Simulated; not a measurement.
**MgI2: a jump into a vacancy on the Mg sites**

The task, for MgI2: estimate the barrier for vacancy migration on the Mg sites.

Method: DFT PBE+D3(BJ), scalar-relativistic, plane waves, PAW.

2 further runs of the same task are left out: 1 that didn't finish, 1 set aside as unsound or not needed.

## (1) The system as given

Symmetry: C2/m, No. 12, monoclinic system. Conventional cell: a = 13.668 Å, b = 16.497 Å, c = 9.886 Å, α = 90.00°, β = 133.73°, γ = 90.00°. Mg (site symmetry 1) has 6 I at 2.91 Å as nearest neighbours. Mg (site symmetry 2) has 6 I at 2.91 Å as nearest neighbours. Mg (site symmetry 2/m) is surrounded by 6 I at 2.91 Å. Around I (site symmetry 1) lie 3 Mg at 2.91 Å. I (site symmetry 1) has 2 Mg at 2.91 Å as nearest neighbours. I (site symmetry m) has 2 Mg at 2.91 Å as nearest neighbours. I (site symmetry m) has 3 Mg at 2.91 Å as nearest neighbours.

As a file:

```cif
data_structure
_symmetry_space_group_name_H-M 'P 1'
_symmetry_Int_Tables_number 1
_cell_length_a 9.8859
_cell_length_b 9.8859
_cell_length_c 10.7117
_cell_angle_alpha 116.171
_cell_angle_beta 116.171
_cell_angle_gamma 92.533
_cell_volume 805.33
loop_
_atom_site_label
_atom_site_type_symbol
_atom_site_fract_x
_atom_site_fract_y
_atom_site_fract_z
_atom_site_occupancy
Mg1 Mg 0.25000 0.25000 0.50000 1
Mg2 Mg 0.75000 0.75000 0.50000 1
Mg3 Mg 0.37500 0.87500 0.25000 1
Mg4 Mg 0.50000 0.50000 0.00000 1
Mg5 Mg 0.00000 0.00000 0.00000 1
Mg6 Mg 0.12500 0.62500 0.75000 1
Mg7 Mg 0.87500 0.37500 0.25000 1
I1 I 0.91899 0.08565 0.25000 1
I2 I 0.54399 0.21065 0.00000 1
I3 I 0.04399 0.71065 0.00000 1
I4 I 0.66899 0.83565 0.75000 1
I5 I 0.79399 0.46065 0.50000 1
I6 I 0.29399 0.96065 0.50000 1
I7 I 0.41899 0.58565 0.25000 1
I8 I 0.16899 0.33565 0.75000 1
I9 I 0.70601 0.03935 0.50000 1
I10 I 0.33101 0.16435 0.25000 1
I11 I 0.83101 0.66435 0.25000 1
I12 I 0.45601 0.78935 0.00000 1
I13 I 0.58101 0.41435 0.75000 1
I14 I 0.08101 0.91435 0.75000 1
I15 I 0.20601 0.53935 0.50000 1
I16 I 0.95601 0.28935 0.00000 1
```

It is built from the cell relaxed beforehand with the same method (33.56 Å³/atom).

## (2) Setting up the jump

The supercell lacks one Mg atom, at fractional position (0.625, 0.125, 0.750), and holds 23 atoms. Atom 3 (Mg), 4.12 Å away, is to jump into the empty site. The cell is fixed.

## (3) Relaxing around the vacancy

Input file input.yaml:

```yaml
crystal:
  lattice:
    - [0.0, 7.1432444434, 6.8341755616]
    - [0.0, -7.1432444434, 6.8341755616]
    - [8.2483082046, 0.0, -6.8341755616]
  atoms:
    - { symbol: Mg, position: [0.25, 0.25, 0.5] }
    - { symbol: Mg, position: [0.75, 0.75, 0.5] }
    - { symbol: Mg, position: [0.375, 0.875, 0.25] }
    - { symbol: Mg, position: [0.5, 0.5, 0.0] }
    - { symbol: Mg, position: [0.0, 0.0, 0.0] }
    - { symbol: Mg, position: [0.125, 0.625, 0.75] }
    - { symbol: Mg, position: [0.875, 0.375, 0.25] }
    - { symbol: I, position: [0.9189878779, 0.0856545446, 0.25] }
    - { symbol: I, position: [0.5439878779, 0.2106545446, 0.0] }
    - { symbol: I, position: [0.0439878779, 0.7106545446, 0.0] }
    - { symbol: I, position: [0.6689878779, 0.8356545446, 0.75] }
    - { symbol: I, position: [0.7939878779, 0.4606545446, 0.5] }
    - { symbol: I, position: [0.2939878779, 0.9606545446, 0.5] }
    - { symbol: I, position: [0.4189878779, 0.5856545446, 0.25] }
    - { symbol: I, position: [0.1689878779, 0.3356545446, 0.75] }
    - { symbol: I, position: [0.7060121221, 0.0393454554, 0.5] }
    - { symbol: I, position: [0.3310121221, 0.1643454554, 0.25] }
    - { symbol: I, position: [0.8310121221, 0.6643454554, 0.25] }
    - { symbol: I, position: [0.4560121221, 0.7893454554, 0.0] }
    - { symbol: I, position: [0.5810121221, 0.4143454554, 0.75] }
    - { symbol: I, position: [0.0810121221, 0.9143454554, 0.75] }
    - { symbol: I, position: [0.2060121221, 0.5393454554, 0.5] }
    - { symbol: I, position: [0.9560121221, 0.2893454554, 0.0] }
basis:
  ecutwfc: 420
kpoints:
  mp_grid: { grid: [2, 2, 2] }
hamiltonian:
  xc: pbe
  dispersion: d3bj
scf:
  occupations: { method: gaussian, width: 0.05 }
output:
  forces: true
  stress: true
  eigenvalues: true
  write_density: true
  write_potential: true
  elf: true
  volumetric_format: npy
relax:
  adjacent_minimum: "off"
  f_tol: 0.02
  max_steps: 50
```

The run is started by

```
$ dft run input.yaml --threads 4 --pin off --max-ram 9216MiB --backend cpu --events-out ev --progress --plain --runs-dir out
```

The program printed:

```text
Warning: output.stress: scf.convergence.dr2_threshold = 1e-7 eV (the SCF's general default) is looser than the 2.3e-9 eV advised for a printed stress (1e-10 eV for each atom of the cell: 23). What an SCF threshold leaves in a stress goes as its square root, and in the free energy as the threshold itself, and one threshold admits the most on a small cell: of the crystals measured, under no hybrid functional and no lock of the moments, on runs that ended without the residual-converged pass, on stresses that held no estimate of that error, the worst erred by over 100 MPa in a component at 1e-7 eV an atom and by under 5 at 1e-10. Every solve of this run answers to scf.convergence.dr2_threshold, and the tensor of one is reported: a single SCF on the reported geometry and on this run's grids (its basis.xc_grid and basis.ecutrho_ratio typed), with scf.convergence.dr2_threshold at 2.3e-9 eV or tighter, prints it and tightens no other solve. Else set scf.convergence.dr2_threshold to 2.3e-9 eV or tighter. The threshold is an SCF's pass mark: one that does not reach it within its budget of iterations ends unconverged, or closes short of it on a stop that the run arms, and scf.convergence.dr2_threshold's page says what that costs each kind of run
Warning: RAYON_NUM_THREADS=4 ignored (pool sized by the plan → 4); use --threads N
Engine: dft, aarch64-unknown-linux-gnu
Pseudopotentials: kind: paw
Pseudopotential: Mg, paw, valence charge 10, recommended cutoff 420 eV (normal), Mg.paw
Pseudopotential: I, paw, valence charge 17, recommended cutoff 420 eV (normal), I.paw
Functional definition: PBE
  parameter kappa = 0.804
  parameter beta = 0.06672455060314922
  exchange = pbe_x(kappa = kappa, mu = beta*pi^2/3)
  correlation = pbe_c(beta = beta)
Crystal: 23 atoms, lattice volume = 805.335 Å³
Basis set: ecut = 420 eV, 15719 PW (Γ), exchange–correlation on 144×144×144 points (8 copies of the dense FFT grid, shifted against one another)
Bands: 206, of which v1, the nominal top of the filled ones, is band 171 counted from 1 (170 counted from 0)
Symmetry: 4 space group operations
Space group: C2/m (ITA 12), of the structure as read, at distance tolerance 9.3e-5 Å
k-points: 6 of 8
Non-local potential: Mg, projectors of the file, l = 0: 3, l = 1: 2, l = 2: 1
Non-local potential: I, projectors of the file, l = 0: 2, l = 1: 2, l = 2: 2, l = 3: 2
PAW form: soft (Blöchl's): semilocal exchange-correlation on the pseudo side does not see the compensation charge
PAW one-centre angular grid: Mg, 110 points (default); XC on 64 Gauss nodes
PAW one-centre angular grid: I, 590 points (default); XC on 64 Gauss nodes
Initial density: superposition of atomic densities (neutral atoms: chi_scale 0, normalization atom), corrected by the library's trained network
Initial wavefunctions: pseudopotential atomic-orbital guess
Functional: x = pbe(κ = 0.804, μ = 0.2195149727645171), c = pbe(β = 0.06672455060314922)
SCF iter   1: F=—  HF=-133700.776716 eV  |F-HF|=—  |Δ(HF+E_count)|=         —  Δρ=4.59e-3  dr2=6.89e-1  ethr=1.77e-3  ⟨swp⟩=7.0  Hψ=5632  notcnv=0  defer=133
preconditioner: auto → LDOS  [metal: Δε(μ)=0.008 eV  Ē_g=9.965 eV  σ=0.050 eV  W_gap=0.09  n_scr=174 (ndim 8)  ℏωp=14.7 eV  f_vac=0.085  D(μ)=22.96/eV (n_scr^D=152)  β→1.0]
SCF iter   2: F=—  HF=-133700.715602 eV  |F-HF|=—  |Δ(HF+E_count)|=   6.11e-2  Δρ=2.33e-3  dr2=2.15e-1  ethr=2.02e-4  ⟨swp⟩=2.0  Hψ=1453  notcnv=0  defer=159
SCF iter   3: F=—  HF=-133700.691806 eV  |F-HF|=—  |Δ(HF+E_count)|=   2.38e-2  Δρ=1.28e-3  dr2=2.61e-2  ethr=6.28e-5  ⟨swp⟩=2.2  Hψ=1443  notcnv=0  defer=159
SCF iter   4: F=—  HF=-133700.686412 eV  |F-HF|=—  |Δ(HF+E_count)|=   5.39e-3  Δρ=5.55e-4  dr2=5.60e-3  ethr=7.63e-6  ⟨swp⟩=2.0  Hψ=2091  notcnv=0  defer=159
SCF iter   5: F=—  HF=-133700.685262 eV  |F-HF|=—  |Δ(HF+E_count)|=   1.15e-3  Δρ=2.26e-4  dr2=1.70e-3  ethr=1.64e-6  ⟨swp⟩=2.0  Hψ=2110  notcnv=0  defer=159
SCF iter   6: F=—  HF=-133700.685092 eV  |F-HF|=—  |Δ(HF+E_count)|=   1.71e-4  Δρ=1.74e-4  dr2=9.23e-4  ethr=4.96e-7  ⟨swp⟩=1.8  Hψ=1245  notcnv=0  defer=159
SCF iter   7: F=—  HF=-133700.684972 eV  |F-HF|=—  |Δ(HF+E_count)|=   1.20e-4  Δρ=8.85e-5  dr2=2.43e-4  ethr=2.70e-7  ⟨swp⟩=2.2  Hψ=1808  notcnv=0  defer=159
SCF iter   8: F=—  HF=-133700.684940 eV  |F-HF|=—  |Δ(HF+E_count)|=   3.25e-5  Δρ=3.17e-5  dr2=2.42e-5  ethr=7.10e-8  ⟨swp⟩=2.0  Hψ=1227  notcnv=0  defer=159
SCF iter   9: F=-133700.684934 eV  HF=-133700.684937 eV  |F-HF|=3.45e-6  |Δ(HF+E_count)|=   2.74e-6  Δρ=1.36e-5  dr2=4.22e-6  ethr=2.92e-9  ⟨swp⟩=23.2  Hψ=14200  notcnv=0
SCF 1 converged in 9 iterations: F = -133700.684934 eV  dr2 = 4.22e-6
relax step   1: F+E_penalty+E_count = -133700.68493364 eV  Δ(F+E_penalty+E_count) = +0.000e0 eV  max|allowed force component| = 2.476e-1 eV/Å  Δτ_max = 0.0000 Å  (9 SCF iters, dr2 threshold 1.00e-5 eV, accepted)
[... 13 lines left out ...]
relax step   2: F+E_penalty+E_count = -133700.73405824 eV  Δ(F+E_penalty+E_count) = -4.912e-2 eV  max|allowed force component| = 1.361e-1 eV/Å  Δτ_max = 0.1336 Å  (8 SCF iters, dr2 threshold 3.83e-6 eV, accepted)
[... 10 lines left out ...]
relax step   3: F+E_penalty+E_count = -133700.74574194 eV  Δ(F+E_penalty+E_count) = -1.168e-2 eV  max|allowed force component| = 3.704e-2 eV/Å  Δτ_max = 0.0473 Å  (8 SCF iters, dr2 threshold 1.16e-6 eV, accepted)
[... 10 lines left out ...]
relax step   4: F+E_penalty+E_count = -133700.74843543 eV  Δ(F+E_penalty+E_count) = -2.693e-3 eV  max|allowed force component| = 7.874e-3 eV/Å  Δτ_max = 0.0203 Å  (8 SCF iters, accepted)
SCF converged after 8 iterations
Free energy (F): -133700.748435 eV
Harris-Foulkes:  -133700.748435 eV  (|F-HF|=2.44e-8)
Internal energy: -133700.718084 eV  (E = F + TS)
E sigma→0 (E₀):  -133700.733260 eV
Entropy (-TS):   -0.030351 eV (-1.320 meV/atom)
Fermi energy:    4.839342 eV
--- Per-component energies (eV) ---
  E_band       = -8675.853371
  E_kinetic    = 3552.998033
  E_local      = -44739.815823  (includes V_loc(G=0)·N_el)
  E_nonlocal   = -783.998303
  E_hartree    = 21242.139954
  E_xc         = -2250.697607
  E_vxc        = -2317.713700  (∫ρ·V_xc dr)
  E_paw        = -79112.113577  (= ΣΔE_a)
  E_vpaw       = -6871.597808  (= ΣTr[D̂ρ^β])
  E_aug_tail   = -0.000233  (compensation charges beyond the density's cutoff)
  E_ewald      = -31602.149225
  E_disp       = -7.081304  (pairwise vdW)
  E_smearing   = -0.030351  (= −TS)
  E_closure    = -0.000000  (closes the sum)
  Σ components = -133700.748435   (vs F -133700.748435, Δ=0.00e0)
--- Forces (eV/Å), atoms counted from 1 ---
  atom   1  Mg    -0.00356603     0.00643916    -0.00023010
  atom   2  Mg    -0.00356603    -0.00643916     0.00023010
  atom   3  Mg     0.00787416     0.00000000     0.00000000
  atom   4  Mg     0.00356603     0.00643916    -0.00023010
  atom   5  Mg     0.00356603    -0.00643916     0.00023010
  atom   6  Mg     0.00000000     0.00000000     0.00000000
  atom   7  Mg    -0.00787416     0.00000000     0.00000000
  atom   8  I      0.00228112     0.00071389     0.00628074
  atom   9  I      0.00189010    -0.00226459    -0.00418473
  atom  10  I     -0.00204543     0.00183236     0.00388666
  atom  11  I      0.00000000    -0.00298826     0.00146754
  atom  12  I      0.00204543     0.00183236     0.00388666
  atom  13  I     -0.00189010    -0.00226459    -0.00418473
  atom  14  I     -0.00228112     0.00071389     0.00628074
  atom  15  I      0.00000000    -0.00318907    -0.00590303
  atom  16  I     -0.00189010     0.00226459     0.00418473
  atom  17  I     -0.00228112    -0.00071389    -0.00628074
  atom  18  I      0.00228112    -0.00071389    -0.00628074
  atom  19  I     -0.00204543    -0.00183236    -0.00388666
  atom  20  I      0.00000000     0.00298826    -0.00146754
  atom  21  I      0.00000000     0.00318907     0.00590303
  atom  22  I      0.00204543    -0.00183236    -0.00388666
  atom  23  I      0.00189010     0.00226459     0.00418473
  max |Σ_I F_I| component: 1.73e-18 eV/Å
--- Stress (GPa, compression-positive) ---
       -0.470743       0.000000       0.000000
        0.000000      -0.415546       0.081110
        0.000000       0.081110      -0.509041
  P = ⅓ Tr σ = -0.4651 GPa (-4.651 kbar)
--- Band table (eV; the first three rows and the last of 6) ---
  k-point 0: bands = ["-70.4761", "-70.3937", "-70.3937", "-70.3937", "-70.3937", "-70.3683", "-70.3683", "-38.9855", "-38.9855", "-38.9854", "-38.9853", "-38.9844", "-38.9844", "-38.9841", "-38.9840", "-38.9730", "-38.9730", "-38.9729", "-38.9728", "-38.9667", "-38.9666", "-38.9664", "-38.9663", "-38.9620", "-38.9619", "-38.9619", "-38.9619", "-38.9577", "-38.9577", "-38.9576", "-38.9576", "-38.9554", "-38.9554", "-38.9553", "-38.9553", "-38.9462", "-38.9461", "-38.9460", "-38.9459", "-38.9421", "-38.9420", "-38.9419", "-38.9419", "-38.9400", "-38.9399", "-38.9394", "-38.9394", "-38.9393", "-38.9392", "-38.9391", "-38.9390", "-38.9346", "-38.9345", "-38.9315", "-38.9314", "-38.9286", "-38.9285", "-38.9105", "-38.9098", "-38.9057", "-38.9056", "-38.8963", "-38.8962", "-38.8802", "-38.8802", "-38.8758", "-38.8758", "-38.7564", "-38.7564", "-38.7563", "-38.7562", "-38.7531", "-38.7530", "-38.7530", "-38.7529", "-38.7425", "-38.7424", "-38.7423", "-38.7421", "-38.7386", "-38.7386", "-38.7385", "-38.7384", "-38.7359", "-38.7358", "-38.7357", "-38.7356", "-37.2308", "-37.2303", "-37.2268", "-37.1520", "-37.1518", "-37.1515", "-37.1513", "-37.1468", "-37.1467", "-37.1465", "-37.1464", "-37.1424", "-37.1424", "-37.1424", "-37.1423", "-37.1266", "-37.1266", "-37.1197", "-37.1196", "-37.1183", "-37.1183", "-7.2993", "-6.7453", "-6.7390", "-6.7190", "-6.6646", "-6.6381", "-6.5904", "-6.5597", "-6.5370", "-6.5359", "-6.4979", "-6.3878", "-6.3318", "-6.2948", "-6.2799", "-6.1956", "1.2057", "1.2518", "1.5255", "1.5279", "1.6338", "1.6422", "1.6642", "2.0322", "2.1661", "2.1776", "2.1977", "2.2160", "2.3043", "2.4576", "2.5596", "2.7146", "2.8515", "2.9215", "3.2635", "3.2678", "3.3003", "3.3376", "3.3898", "3.4314", "3.4968", "3.5036", "3.6150", "3.6650", "3.7480", "3.7595", "3.8889", "3.9656", "3.9856", "4.0236", "4.0268", "4.0393", "4.1630", "4.1750", "4.2116", "4.2430", "4.2913", "4.3169", "4.3824", "4.5380", "4.7483", "4.9059", "4.9217", "4.9424", "8.5732", "8.6929", "8.9828", "9.0334", "9.1997", "9.2702", "9.2899", "9.8037", "10.3024", "10.3313", "10.5523", "10.5821", "10.6753", "10.7154", "11.2969", "11.4417", "11.4597", "11.4969", "11.5629", "11.6750", "11.6874", "11.7175", "11.7270", "11.8133", "11.8169", "11.8580", "11.8658", "11.9341", "11.9350", "12.0411", "12.0567", "12.0789", "12.1202", "12.2393"]
[... 3 lines left out ...]
--- Relaxed structure (4 steps of the walk, 4 accepted, 0 SCFs on fresh bases) ---
  F+E_penalty+E_count = -133700.74843543 eV   max|allowed force component| = 7.874e-3 eV/Å
  atoms:
    - { symbol: Mg, position: [0.2559955586561214, 0.250211335269012, 0.5036508943571865] }
    - { symbol: Mg, position: [0.7476553357010652, 0.7534395590881746, 0.5036508943571865] }
    - { symbol: Mg, position: [0.37919901001500356, 0.8791990100150036, 0.25839802003000717] }
    - { symbol: Mg, position: [0.502344664298935, 0.4965604409118256, -0.0036508943571864007] }
    - { symbol: Mg, position: [-0.005995558656121333, -0.00021133526901198022, -0.0036508943571864003] }
    - { symbol: Mg, position: [0.12499999999999999, 0.6249999999999999, 0.7500000000000001] }
    - { symbol: Mg, position: [0.8708009899849964, 0.37080098998499644, 0.24160197996999283] }
    - { symbol: I, position: [0.9204279834972846, 0.0851719709071827, 0.25333970337109035] }
    - { symbol: I, position: [0.5446855567563124, 0.21329152358714115, -0.0009951133140378389] }
    - { symbol: I, position: [0.04551200355620999, 0.7118180174997021, 0.0020834213194233647] }
    - { symbol: I, position: [0.6685063383505101, 0.8225412284347291, 0.7500000000000001] }
    - { symbol: I, position: [0.7934285822367866, 0.4597345961802787, 0.49791657868057665] }
    - { symbol: I, position: [0.2956806700703503, 0.9642866369011791, 0.500995113314038] }
    - { symbol: I, position: [0.41708828012619414, 0.5818322675360924, 0.24666029662890968] }
    - { symbol: I, position: [0.16822189874827614, 0.33672674420102694, 0.7500000000000001] }
    - { symbol: I, position: [0.7053144432436877, 0.03670847641285899, 0.500995113314038] }
    - { symbol: I, position: [0.3295720165027156, 0.1648280290928174, 0.24666029662890968] }
    - { symbol: I, position: [0.8329117198738061, 0.6681677324639078, 0.25333970337109035] }
    - { symbol: I, position: [0.45657141776321325, 0.7902654038197211, 0.002083421319423364] }
    - { symbol: I, position: [0.5814936616494897, 0.42745877156527085, 0.7500000000000001] }
    - { symbol: I, position: [0.08177810125172388, 0.9132732557989731, 0.7500000000000001] }
    - { symbol: I, position: [0.20448799644379007, 0.5381819825002979, 0.49791657868057665] }
    - { symbol: I, position: [0.95431932992965, 0.28571336309882117, -0.0009951133140378389] }
```

It took 1.7 min on 4 threads of Arm Neoverse V1, shared host; peak memory 3.3 GiB.

Step by step:

```csv
step,E - E(step 1) (eV/cell),largest force component (eV/Å)
1,0.0000,0.2476
2,-0.0491,0.1361
3,-0.0608,0.0370
4,-0.0635,0.0079
```

Step 1 is the start.

Density in a lattice plane of the grid's cell (edges 9.89 and 9.89 Å, at 0.002 of the third edge), which holds Mg and I.

Ten even steps from ' ' (0.01 e/Å³) to '@' (29.87 e/Å³):
```
..                                              
                                                
                      ..                        
                    --**--                      
..--::              ..--..                      
::++--                                          
  ..                                            
                                                
                        ..                      
                      ::@@--                    
                        ..                      
                                                
                                              ..
::                                          --++
..                      ..--::              ::--
                        ::++--                  
                          ..                    
                                                
::                                              
@@::                                          --
```
Columns run along the first of these edges and rows up along the second, over one cell in 24 and 20 even steps from the bottom left corner. Atoms in the plane (fractional): Mg at (0.50, 0.50), Mg at (0.99, 1.00), I at (0.54, 0.21), I at (0.05, 0.71), I at (0.46, 0.79), I at (0.95, 0.29).

ELF in the same plane.

Values, 12 rows by 12 columns:
```
0.08 0.13 0.05 0.02 0.24 0.74 0.79 0.47 0.01 0.04 0.09 0.04
0.80 0.73 0.41 0.07 0.70 0.44 0.47 0.78 0.05 0.01 0.02 0.33
0.45 0.34 0.69 0.12 0.69 0.36 0.45 0.75 0.06 0.00 0.05 0.75
0.50 0.44 0.70 0.07 0.38 0.73 0.81 0.34 0.02 0.01 0.04 0.78
0.79 0.74 0.24 0.02 0.05 0.12 0.09 0.04 0.09 0.04 0.01 0.43
0.04 0.03 0.01 0.04 0.11 0.06 0.20 0.15 0.11 0.04 0.01 0.02
0.77 0.43 0.02 0.04 0.08 0.05 0.10 0.12 0.06 0.02 0.27 0.74
0.49 0.78 0.06 0.01 0.02 0.36 0.79 0.74 0.47 0.07 0.73 0.47
0.43 0.74 0.08 0.00 0.07 0.74 0.43 0.32 0.71 0.11 0.71 0.35
0.80 0.37 0.02 0.01 0.05 0.78 0.52 0.47 0.73 0.07 0.44 0.74
0.12 0.04 0.09 0.04 0.02 0.39 0.77 0.73 0.26 0.02 0.05 0.10
0.20 0.07 0.11 0.04 0.01 0.03 0.04 0.02 0.01 0.04 0.11 0.13
```
Columns run along the first of these edges and rows up along the second, over one cell in 12 and 12 even steps from the bottom left corner. Atoms in the plane (fractional): Mg at (0.50, 0.50), Mg at (0.99, 1.00), I at (0.54, 0.21), I at (0.05, 0.71), I at (0.46, 0.79), I at (0.95, 0.29).

Both are smooth fields of the valence electrons: close to the nuclei they are not physical.

Outside the cores ELF peaks at 0.83 on the I–Mg line, 1.4 Å from I; 0.81 beside I, off the lines to its neighbours, 1.3 Å from I.

(Part 1 of 4 ends here.)
